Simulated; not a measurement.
# LaGaO3: relaxation and properties

Aim: for LaGaO3, find the equilibrium cell, compute bands, density of states and charges and locate the band edges and the effective masses.

Program: an electronic-structure code. Level of theory: DFT PBE, scalar-relativistic, plane waves, PAW. These are calculated values, not measurements.

**1. The starting structure**

It takes space group Pnma (No. 62, orthorhombic). The conventional cell has a = 5.490 Å, b = 7.771 Å, c = 5.523 Å, α = 90.00°, β = 90.00°, γ = 90.00°. La (site symmetry m) is surrounded by 9 O at 2.41 to 2.84 Å. Around Ga (site symmetry -1) lie 6 O at 1.98 Å. Around O (site symmetry 1) lie 2 Ga at 1.98 Å and 3 La at 2.42 to 2.78 Å. 

Structure file:

```xyz
20
Lattice="5.4905 0.0000 0.0000 0.0000 7.7713 0.0000 0.0000 0.0000 5.5227" Properties=species:S:1:pos:R:3 pbc="T T T"
La    5.3944    1.9428    0.0199
La    0.0961    5.8285    5.5028
La    2.8413    5.8285    2.7812
La    2.6492    1.9428    2.7414
Ga    0.0000    0.0000    2.7613
Ga    0.0000    3.8857    2.7613
Ga    2.7452    0.0000    0.0000
Ga    2.7452    3.8857    0.0000
O     3.9476    0.2883    1.5463
O     1.5428    4.1740    3.9763
O     4.2881    7.4830    4.3077
O     1.2024    3.5973    1.2150
O     1.5428    7.4830    3.9763
O     3.9476    3.5973    1.5463
O     1.2024    0.2883    1.2150
O     4.2881    4.1740    4.3077
O     2.7178    1.9428    5.1554
O     2.7727    5.8285    0.3673
O     0.0275    5.8285    2.3941
O     5.4630    1.9428    3.1286
```

The structure comes from the Crystallography Open Database.

**2. Quick check of gap, pressure and forces**

input.yaml

```yaml
crystal:
  lattice:
    - [5.49047, 0.0, 0.0]
    - [0.0, 7.7713, 0.0]
    - [0.0, 0.0, 5.52266]
  atoms:
    - { symbol: La, position: [0.9825, 0.25, 0.0036] }
    - { symbol: La, position: [0.0175, 0.75, 0.9964] }
    - { symbol: La, position: [0.5175, 0.75, 0.5036] }
    - { symbol: La, position: [0.4825, 0.25, 0.4964] }
    - { symbol: Ga, position: [0.0, 0.0, 0.5] }
    - { symbol: Ga, position: [0.0, 0.5, 0.5] }
    - { symbol: Ga, position: [0.5, 0.0, 0.0] }
    - { symbol: Ga, position: [0.5, 0.5, 0.0] }
    - { symbol: O, position: [0.719, 0.0371, 0.28] }
    - { symbol: O, position: [0.281, 0.5371, 0.72] }
    - { symbol: O, position: [0.781, 0.9629, 0.78] }
    - { symbol: O, position: [0.219, 0.4629, 0.22] }
    - { symbol: O, position: [0.281, 0.9629, 0.72] }
    - { symbol: O, position: [0.719, 0.4629, 0.28] }
    - { symbol: O, position: [0.219, 0.0371, 0.22] }
    - { symbol: O, position: [0.781, 0.5371, 0.78] }
    - { symbol: O, position: [0.495, 0.25, 0.9335] }
    - { symbol: O, position: [0.505, 0.75, 0.0665] }
    - { symbol: O, position: [0.005, 0.75, 0.4335] }
    - { symbol: O, position: [0.995, 0.25, 0.5665] }
basis:
  ecutwfc: 420
kpoints:
  mp_grid: { grid: [4, 4, 4] }
hamiltonian:
  xc: pbe
scf:
  occupations: { method: gaussian, width: 0.1 }
output:
  forces: true
  stress: true
  eigenvalues: true
```

Run with:

```
dft run input.yaml --threads 8 --pin off --max-ram 22528MiB --backend cpu --events-out ev --progress --plain --runs-dir out
```

Log, shortened:

```text
Warning: RAYON_NUM_THREADS=8 ignored (pool sized by the plan → 8); use --threads N
[...]
Pseudopotentials: kind: paw
Pseudopotential: La, paw, valence charge 11, recommended cutoff 420 eV (normal), La.paw
Pseudopotential: Ga, paw, valence charge 13, recommended cutoff 420 eV (normal), Ga.paw
Pseudopotential: O, paw, valence charge 6, recommended cutoff 420 eV (normal), O.paw
Functional definition: PBE
[...]
Crystal: 20 atoms, lattice volume = 235.641 Å³
Basis set: ecut = 420 eV, 4569 PW (Γ), exchange–correlation on 80×108×80 points (8 copies of the dense FFT grid, shifted against one another)
Bands: 104, of which v1, the nominal top of the filled ones, is band 84 counted from 1 (83 counted from 0)
[...]
E sigma→0 (E₀):  -46964.777532 eV
Fermi energy:    13.077013 eV
[...]
--- Forces (eV/Å), atoms counted from 1 ---
  atom   1  La    -0.18363631    -0.00000000     0.03079312
  atom   2  La     0.18363631     0.00000000    -0.03079312
  atom   3  La     0.18363631    -0.00000000     0.03079312
  atom   4  La    -0.18363631     0.00000000    -0.03079312
  atom   5  Ga    -0.00000000     0.00000000    -0.00000000
  atom   6  Ga    -0.00000000    -0.00000000    -0.00000000
  atom   7  Ga    -0.00000000     0.00000000    -0.00000000
  atom   8  Ga    -0.00000000    -0.00000000    -0.00000000
[...]
--- Stress (GPa, compression-positive) ---
        5.122664       0.000000      -0.000000
        0.000000       6.419084       0.000000
       -0.000000       0.000000       5.356467
  P = ⅓ Tr σ = 5.6327 GPa (56.327 kbar)
--- Band table (eV; the first three rows and the last of 27) ---
[...]
```

Run time: 8.1 s. Hardware: 8 threads of Intel Xeon Platinum 8488C (Sapphire Rapids), shared host; peak memory 1.8 GiB.

The probe gives pressure 5.6 GPa, largest force 0.37 eV/Å, gap on this mesh 3.75 eV.

**3. The relaxation**

Edit input.yaml of step 2 so:

```diff
@@ -33,3 +33,3 @@
 scf:
-  occupations: { method: gaussian, width: 0.1 }
+  occupations: { method: gaussian, width: 0.02 }
 output:
@@ -38 +38,10 @@
   eigenvalues: true
+  write_density: true
+  write_potential: true
+  elf: true
+  volumetric_format: npy
+relax:
+  adjacent_minimum: "off"
+  f_tol: 0.005
+  max_steps: 80
+  cell: { stress_tol: 0.05 }
```

Run with:

```
dft run input.yaml --threads 8 --pin off --max-ram 22528MiB --backend cpu --events-out ev --progress --plain --runs-dir out
```

Log:

```text
Warning: RAYON_NUM_THREADS=8 ignored (pool sized by the plan → 8); use --threads N
Engine: dft, x86_64-unknown-linux-gnu
[... 5 set-up lines as earlier in the session ...]
  parameter kappa = 0.804
  parameter beta = 0.06672455060314922
  exchange = pbe_x(kappa = kappa, mu = beta*pi^2/3)
  correlation = pbe_c(beta = beta)
Crystal: 20 atoms, lattice volume = 235.641 Å³
Basis set: ecut = 420 eV, 4569 PW (Γ), exchange–correlation on 80×108×80 points (8 copies of the dense FFT grid, shifted against one another)
Bands: 104, of which v1, the nominal top of the filled ones, is band 84 counted from 1 (83 counted from 0)
Symmetry: 8 space group operations
Space group: Pnma (ITA 62), of the structure as read, at distance tolerance 6.2e-5 Å
k-points: 27 of 64
Non-local potential: La, projectors of the file, l = 0: 3, l = 1: 2, l = 2: 2, l = 3: 3
Non-local potential: Ga, projectors of the file, l = 0: 2, l = 1: 2, l = 2: 3, l = 3: 1
Non-local potential: O, projectors of the file, l = 0: 2, l = 1: 2, l = 2: 1
PAW form: soft (Blöchl's): semilocal exchange-correlation on the pseudo side does not see the compensation charge
PAW one-centre angular grid: La, 590 points (default); XC on 64 Gauss nodes
PAW one-centre angular grid: Ga, 590 points (default); XC on 64 Gauss nodes
PAW one-centre angular grid: O, 110 points (default); XC on 64 Gauss nodes
Initial density: superposition of atomic densities (neutral atoms: chi_scale 0, normalization atom), corrected by the library's trained network
Initial wavefunctions: pseudopotential atomic-orbital guess
Functional: x = pbe(κ = 0.804, μ = 0.2195149727645171), c = pbe(β = 0.06672455060314922)
SCF iter   1: F=—  HF=-46964.774011 eV  |F-HF|=—  |Δ(HF+E_count)|=         —  Δρ=2.56e-3  dr2=6.33e-3  ethr=1.77e-3  ⟨swp⟩=4.9  Hψ=10825  notcnv=0
preconditioner: auto → Resta (q_TF=auto, 2.579 Å⁻¹)  ε∞=5.7  [insulator: Δε(μ)=3.731 eV  Ē_g=14.487 eV  σ=0.020 eV  W_gap=1.00  n_scr=66 (ndim 8)  ℏωp=31.4 eV  f_vac=0.000  D(μ)=0.00/eV (n_scr^D=0)  ε∞_Penn≈5.7]
SCF iter   2: F=—  HF=-46964.776242 eV  |F-HF|=—  |Δ(HF+E_count)|=   2.23e-3  Δρ=1.28e-3  dr2=9.65e-4  ethr=3.77e-6  ⟨swp⟩=3.2  Hψ=6334  notcnv=0  defer=118
SCF iter   3: F=—  HF=-46964.777579 eV  |F-HF|=—  |Δ(HF+E_count)|=   1.34e-3  Δρ=5.01e-4  dr2=2.46e-4  ethr=5.74e-7  ⟨swp⟩=2.0  Hψ=4060  notcnv=0  defer=118
SCF iter   4: F=—  HF=-46964.777805 eV  |F-HF|=—  |Δ(HF+E_count)|=   2.27e-4  Δρ=8.03e-5  dr2=8.51e-6  ethr=1.47e-7  ⟨swp⟩=2.0  Hψ=4598  notcnv=0  defer=118
SCF iter   5: F=—  HF=-46964.777531 eV  |F-HF|=—  |Δ(HF+E_count)|=   2.74e-4  Δρ=3.67e-5  dr2=2.46e-6  ethr=5.07e-9  ⟨swp⟩=2.0  Hψ=4951  notcnv=0  defer=118
SCF iter   6: F=—  HF=-46964.777531 eV  |F-HF|=—  |Δ(HF+E_count)|=   1.96e-7  Δρ=8.84e-6  dr2=1.26e-7  ethr=1.47e-9  ⟨swp⟩=2.1  Hψ=4576  notcnv=0  defer=118
SCF iter   7: F=-46964.777532 eV  HF=-46964.777532 eV  |F-HF|=1.84e-8  |Δ(HF+E_count)|=   8.68e-8  Δρ=3.32e-6  dr2=2.16e-8  ethr=5.95e-11  ⟨swp⟩=14.9  Hψ=21168  notcnv=0
SCF 1 converged in 7 iterations: F = -46964.777532 eV  dr2 = 2.16e-8
relax step   1: F+E_penalty+E_count = -46964.77753153 eV  Δ(F+E_penalty+E_count) = +0.000e0 eV  max|allowed force component| = 3.053e-1 eV/Å  Δτ_max = 0.0000 Å  P = +5.633 GPa  Ω = 235.641 Å³  (7 SCF iters, dr2 threshold 1.00e-7 eV, accepted)
[... from here on, the SCF cycles and remarks between the steps are left out ...]
relax step   2: F+E_penalty+E_count = -46964.91661839 eV  Δ(F+E_penalty+E_count) = -1.391e-1 eV  max|allowed force component| = 1.954e-1 eV/Å  Δτ_max = 0.0542 Å  P = -0.077 GPa  Ω = 242.795 Å³  energy of the carried Pulay correction = -2.873e-2 eV  (6 SCF iters, dr2 threshold 2.00e-6 eV, accepted)
relax step   3: F+E_penalty+E_count = -46964.96324989 eV  Δ(F+E_penalty+E_count) = -4.663e-2 eV  max|allowed force component| = 1.596e-1 eV/Å  Δτ_max = 0.0365 Å  P = -0.636 GPa  Ω = 243.928 Å³  energy of the carried Pulay correction = -3.320e-2 eV  (6 SCF iters, dr2 threshold 2.00e-6 eV, accepted)
relax step   4: F+E_penalty+E_count = -46965.00018005 eV  Δ(F+E_penalty+E_count) = -3.693e-2 eV  max|allowed force component| = 3.808e-2 eV/Å  Δτ_max = 0.0488 Å  P = +0.076 GPa  Ω = 244.091 Å³  energy of the carried Pulay correction = -3.384e-2 eV  (7 SCF iters, dr2 threshold 2.00e-6 eV, accepted)
relax step   5: F+E_penalty+E_count = -46965.00095609 eV  Δ(F+E_penalty+E_count) = -7.760e-4 eV  max|allowed force component| = 2.671e-2 eV/Å  Δτ_max = 0.0174 Å  P = +0.036 GPa  Ω = 244.207 Å³  energy of the carried Pulay correction = -3.430e-2 eV  (7 SCF iters, dr2 threshold 9.06e-8 eV, accepted)
relax step   6: F+E_penalty+E_count = -46965.00103713 eV  Δ(F+E_penalty+E_count) = -8.103e-5 eV  max|allowed force component| = 4.016e-3 eV/Å  Δτ_max = 0.0028 Å  P = -0.044 GPa  Ω = 244.315 Å³  energy of the carried Pulay correction = -3.472e-2 eV  (5 SCF iters, dr2 threshold 1.24e-7 eV, accepted)
relax step   7: F+E_penalty+E_count = -46965.00130619 eV  Δ(F+E_penalty+E_count) = -2.691e-4 eV  max|allowed force component| = 3.629e-4 eV/Å  Δτ_max = 0.0006 Å  P = +0.003 GPa  Ω = 244.253 Å³  energy of the carried Pulay correction = -3.447e-2 eV  (4 SCF iters, dr2 threshold 1.76e-8 eV, accepted)
relax step   8: F+E_penalty+E_count = -46965.04350063 eV  Δ(F+E_penalty+E_count) = -4.219e-2 eV  max|allowed force component| = 3.628e-4 eV/Å  Δτ_max = 0.0000 Å  P = +0.279 GPa  Ω = 244.253 Å³  stress off target by 3.21e-1 GPa  SCF on the basis re-selected at this cell (its energy is not comparable with the rows above)  (7 SCF iters)
relax step   9: F+E_penalty+E_count = -46965.04222697 eV  Δ(F+E_penalty+E_count) = +1.274e-3 eV  max|allowed force component| = 1.078e-3 eV/Å  Δτ_max = 0.0025 Å  P = +0.007 GPa  Ω = 244.688 Å³  energy of the carried Pulay correction = -1.696e-3 eV  (5 SCF iters, dr2 threshold 2.58e-7 eV, accepted)
relax step  10: F+E_penalty+E_count = -46965.04424769 eV  Δ(F+E_penalty+E_count) = -2.021e-3 eV  max|allowed force component| = 1.069e-3 eV/Å  Δτ_max = 0.0000 Å  P = +0.012 GPa  Ω = 244.688 Å³  stress off target by 1.67e-2 GPa  SCF on the basis re-selected at this cell (its energy is not comparable with the rows above)  (6 SCF iters)
basis re-selected at this cell: Δ(F+E_penalty+E_count) = -2.021e-3 eV, ΔP = +0.005 GPa vs the last step (what re-selecting the basis moved, of the pressure what is left beyond the Pulay correction that the steps carried, after the strain that the cell walked since its last selection, with what the two solves' SCF thresholds leave and, on support functions, any second-order correction that the steps lacked; it is no measure of the basis error at this ecutwfc). This SCF's stress stands 1.67e-2 GPa from its target on what of the cell is left free (relax.cell.stress_tol is 5.00e-2 GPa) and its largest allowed force component is 1.07e-3 eV/Å (relax.f_tol is 5.00e-3 eV/Å): within both
SCF converged after 6 iterations
Free energy (F): -46965.044248 eV
Harris-Foulkes:  -46965.044248 eV  (|F-HF|=2.76e-10)
Internal energy: -46965.044248 eV  (E = F + TS)
E sigma→0 (E₀):  -46965.044248 eV
Fermi energy:    12.215694 eV
--- Per-component energies (eV) ---
  E_band       = 164.515355
  E_kinetic    = 3342.394031
  E_local      = -12008.384558  (includes V_loc(G=0)·N_el)
  E_nonlocal   = 2695.844392
  E_hartree    = 5246.727853
  E_xc         = -1719.339459
  E_vxc        = -1954.815687  (∫ρ·V_xc dr)
  E_paw        = -31562.960825  (= ΣΔE_a)
  E_vpaw       = -2404.006589  (= ΣTr[D̂ρ^β])
  E_aug_tail   = 0.028459  (compensation charges beyond the density's cutoff)
  E_ewald      = -12959.354141
  E_smearing   = -0.000000  (= −TS)
  E_closure    = 0.000000  (closes the sum)
  Σ components = -46965.044248   (vs F -46965.044248, Δ=0.00e0)
--- Forces (eV/Å), atoms counted from 1 ---
  atom   1  La     0.00037415    -0.00000000    -0.00005767
  atom   2  La    -0.00037415     0.00000000     0.00005767
  atom   3  La    -0.00037415    -0.00000000    -0.00005767
  atom   4  La     0.00037415     0.00000000     0.00005767
  atom   5  Ga     0.00000000     0.00000000     0.00000000
  atom   6  Ga     0.00000000     0.00000000    -0.00000000
  atom   7  Ga     0.00000000    -0.00000000    -0.00000000
  atom   8  Ga    -0.00000000     0.00000000     0.00000000
  atom   9  O     -0.00098847     0.00006689    -0.00106938
  atom  10  O      0.00098847     0.00006689     0.00106938
  atom  11  O      0.00098847    -0.00006689    -0.00106938
  atom  12  O     -0.00098847    -0.00006689     0.00106938
  atom  13  O      0.00098847    -0.00006689     0.00106938
  atom  14  O     -0.00098847    -0.00006689    -0.00106938
  atom  15  O     -0.00098847     0.00006689     0.00106938
  atom  16  O      0.00098847     0.00006689    -0.00106938
  atom  17  O      0.00106277     0.00000000     0.00030978
  atom  18  O     -0.00106277    -0.00000000    -0.00030978
  atom  19  O     -0.00106277    -0.00000000     0.00030978
  atom  20  O      0.00106277     0.00000000    -0.00030978
  max |Σ_I F_I| component: 1.08e-18 eV/Å
--- Stress (GPa, compression-positive) ---
        0.016733      -0.000000      -0.000000
       -0.000000       0.010442       0.000000
       -0.000000       0.000000       0.009456
  P = ⅓ Tr σ = 0.0122 GPa (0.122 kbar)
--- Band table (eV; the first three rows and the last of 27) ---
  k-point 0: bands = ["-19.4161", "-19.3572", "-19.2925", "-19.2494", "-7.3198", "-6.8529", "-6.6177", "-6.4804", "-6.4447", "-6.2422", "-5.9921", "-5.9613", "-5.9276", "-5.8957", "-5.7532", "-5.7458", "-3.4071", "-3.2960", "-3.2336", "-3.1075", "-2.9018", "-2.8927", "-2.8636", "-2.8600", "-2.8006", "-2.4906", "-2.3391", "-2.2690", "-2.2657", "-2.2618", "-2.0860", "-2.0628", "-2.0354", "-2.0296", "-2.0167", "-1.9983", "-1.9974", "-1.9891", "-1.9760", "-1.9664", "-1.9498", "-1.9487", "-1.9479", "-1.7579", "-1.6977", "-1.1813", "-1.1580", "-1.0504", "3.0576", "4.8845", "6.3802", "6.4426", "6.4680", "6.5042", "6.6766", "6.7795", "7.1941", "7.3672", "7.9855", "8.4157", "8.6732", "8.8535", "8.9769", "9.0364", "9.0703", "9.1074", "9.2739", "9.3943", "9.4011", "9.4116", "9.5243", "9.5432", "9.6115", "9.7375", "9.8316", "9.8973", "10.0020", "10.0848", "10.1309", "10.2632", "10.3360", "10.3572", "10.3817", "10.4401", "13.8824", "15.2824", "15.2914", "15.2959", "15.3376", "15.3706", "15.3718", "15.4140", "15.4144", "15.4386", "15.4681", "15.4798", "15.4860", "15.5111", "15.5482", "15.5874", "15.5945", "15.5947", "15.6519", "15.6554"]
[... 3 lines left out ...]
--- Relaxed structure (8 steps of the walk, 8 accepted, 2 SCFs on fresh bases) ---
  F+E_penalty+E_count = -46965.04424769 eV   max|allowed force component| = 1.069e-3 eV/Å   (the final SCF, on the basis selected at the relaxed cell)
  cell:  # Å, volume = 244.6875 Å³
    - [5.586426031761842, 6.41993712577484e-35, 1.9259448147241817e-33]
    - [9.086882796105619e-35, 7.878051721819272, -9.08688279610562e-34]
    - [1.2483545014775244e-33, -6.457576485625399e-34, 5.559796803715021]
  atoms:
    - { symbol: La, position: [0.9670361937237592, 0.24999999999999997, 0.0077238734358666674] }
    - { symbol: La, position: [0.03296380627624076, 0.7499999999999999, 0.9922761265641332] }
    - { symbol: La, position: [0.5329638062762407, 0.7499999999999999, 0.5077238734358668] }
    - { symbol: La, position: [0.46703619372375915, 0.24999999999999997, 0.4922761265641331] }
    - { symbol: Ga, position: [3.1595172653284336e-20, 7.812762556996673e-20, 0.49999999999999994] }
    - { symbol: Ga, position: [3.1595172653284323e-20, 0.49999999999999994, 0.49999999999999994] }
    - { symbol: Ga, position: [0.49999999999999994, 7.812762556996673e-20, -3.190181054580475e-20] }
    - { symbol: Ga, position: [0.49999999999999994, 0.49999999999999994, -3.1901810545804957e-20] }
    - { symbol: O, position: [0.7159996446210523, 0.041093450956969535, 0.2830684537112057] }
    - { symbol: O, position: [0.2840003553789476, 0.5410934509569696, 0.7169315462887941] }
    - { symbol: O, position: [0.7840003553789476, 0.9589065490430304, 0.7830684537112057] }
    - { symbol: O, position: [0.21599964462105237, 0.4589065490430304, 0.2169315462887943] }
    - { symbol: O, position: [0.2840003553789476, 0.9589065490430304, 0.7169315462887941] }
    - { symbol: O, position: [0.7159996446210523, 0.4589065490430304, 0.2830684537112057] }
    - { symbol: O, position: [0.21599964462105237, 0.041093450956969535, 0.2169315462887943] }
    - { symbol: O, position: [0.7840003553789476, 0.5410934509569696, 0.7830684537112057] }
    - { symbol: O, position: [0.5151091859533625, 0.24999999999999997, 0.9236472895711367] }
    - { symbol: O, position: [0.4848908140466375, 0.7499999999999999, 0.07635271042886327] }
    - { symbol: O, position: [-0.01510918595336256, 0.7499999999999999, 0.4236472895711366] }
    - { symbol: O, position: [1.0151091859533627, 0.24999999999999997, 0.5763527104288632] }
```

Run time: 97 s. Hardware: 8 threads of Intel Xeon Platinum 8488C (Sapphire Rapids), shared host; peak memory 1.9 GiB.

Step by step:

| step | energy from step 1 (eV/cell) | largest force component (eV/Å) | pressure (GPa) | volume (Å³) |
| --- | --- | --- | --- | --- |
| 1 | 0.0000 | 0.3053 | 5.63 | 235.64 |
| 2 | -0.1391 | 0.1954 | -0.08 | 242.79 |
| 3 | -0.1857 | 0.1596 | -0.64 | 243.93 |
| 4 | -0.2226 | 0.0381 | 0.08 | 244.09 |
| 5 | -0.2234 | 0.0267 | 0.04 | 244.21 |
| 6 | -0.2235 | 0.0040 | -0.04 | 244.32 |
| 7 | -0.2238 | 0.0004 | 0.00 | 244.25 |
| 8 | -0.2660 | 0.0004 | 0.28 | 244.25 |
| 9 | -0.2647 | 0.0011 | 0.01 | 244.69 |
| 10 | -0.2667 | 0.0011 | 0.01 | 244.69 |

Step 1 is the start. Steps 8, 10 each repeat the geometry before them on a plane-wave basis chosen anew, so the energy can jump there without any move.

|  | before | after | change |
| --- | --- | --- | --- |
| a (Å) | 5.490 | 5.586 | +1.7 % |
| b (Å) | 7.771 | 7.878 | +1.4 % |
| c (Å) | 5.523 | 5.560 | +0.7 % |
| volume (Å³/atom) | 11.78 | 12.23 | +3.8 % |
| shortest distance (Å) | 1.977 | 2.009 | +1.6 % |
| space group (0.01 Å) | Pnma | Pnma | same |

Forces and stress were held to the start's 8 operations: a distortion of lower symmetry was not tested.

Density in a lattice plane of the grid's cell (edges 7.88 and 5.56 Å, at 0.015 of the third edge), which holds La and Ga and O.

Ten even steps from '0' (0.05 e/Å³) to '9' (45.12 e/Å³):
```
000000000000000000000000
000000000000000000000000
000000000000000000000000
000000000000000000000000
000000100000000000000000
100001110000100000000000
930000000003930000000003
100000000000100000100000
000000000000000000000000
000000000000000000000000
000000000000000000000000
000000000000000000000000
000000000000000000000000
000000000000000000000000
```
Columns run along the first of these edges and rows up along the second, over one cell in 24 and 14 even steps from the bottom left corner. Atoms in the plane (fractional): La at (0.75, 0.99), Ga at (0.00, 0.50), Ga at (0.50, 0.50), O at (0.25, 0.58).

ELF in the same plane.

Ten even steps from '0' (0.02) to '9' (0.87):
```
001898689810001796369710
000278887200000279997200
100001210000110015751001
100147874100110000000001
111389898311111001210011
001387378310001147874110
201289898210201279897210
001147874110001387478310
111001210011111389898311
121000000012110147874101
222014641022210001210001
221179997112210278987201
101697579610102897579820
002894149820002993039920
```
Columns run along the first of these edges and rows up along the second, over one cell in 24 and 14 even steps from the bottom left corner. Atoms in the plane (fractional): La at (0.75, 0.99), Ga at (0.00, 0.50), Ga at (0.50, 0.50), O at (0.25, 0.58).

Both are smooth fields of the valence electrons: close to the nuclei they are not physical.

The highest ELF values outside the cores: 0.84 in the shell around O, 0.6 Å from O.

[end of part 1 of 3]
